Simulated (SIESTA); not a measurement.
Ge2W: equation of state with LDA

Crystal: Ge2W.

```
W Ge
1.0
    -1.66000    1.66000    4.09600
     1.66000   -1.66000    4.09600
     1.66000    1.66000   -4.09600
W Ge
1 2
Direct
  0.00000 0.00000 0.00000
  0.66670 0.66670 0.00000
  0.33330 0.33330 0.00000
```

| Quantity | Value |
| --- | --- |
| Program | SIESTA 5.4.2 |
| Task | equation of state |
| Functional | LDA |
| Potentials or basis | PseudoDojo 0.4 standard (LDA files) |
| Basis | DZP (energy shift 0.003 Ry; two zetas on semicore shells) |
| Grid cutoff | 800 Ry |
| Energy shift | 0.003 Ry |
| k mesh | 11 × 11 × 11 |
| Occupations | fermi-dirac, width 0.05 eV |
| Spin | no spin polarisation |

```yaml
Equilibrium_volume: 14.75 Å³/atom
Bulk_modulus_at_fixed_shape_and_positions: 207 GPa
Pressure_derivative_of_the_bulk_modulus: 5.2
```

Energy against volume, from the lowest point:
```tsv
volume (Å³/atom)	energy (meV/atom)
14.146	17.12
14.447	4.06
14.748	0.00
15.049	3.88
15.350	14.76
15.651	31.79
15.952	54.24
```

All runs of the series together: 21 min on 1 thread of Arm Neoverse V2 (shared host).

Caveat: short orbitals over semicore shells can move pressures by several GPa; the cell was scaled at fixed shape and fractional positions, which overstates the stiffness of a crystal with free parameters, most of all of layers and chains; the basis of atomic orbitals isn't converged, which shifts pressures, moduli and gaps. Spin-orbit coupling is left out, which matters for the levels of W.
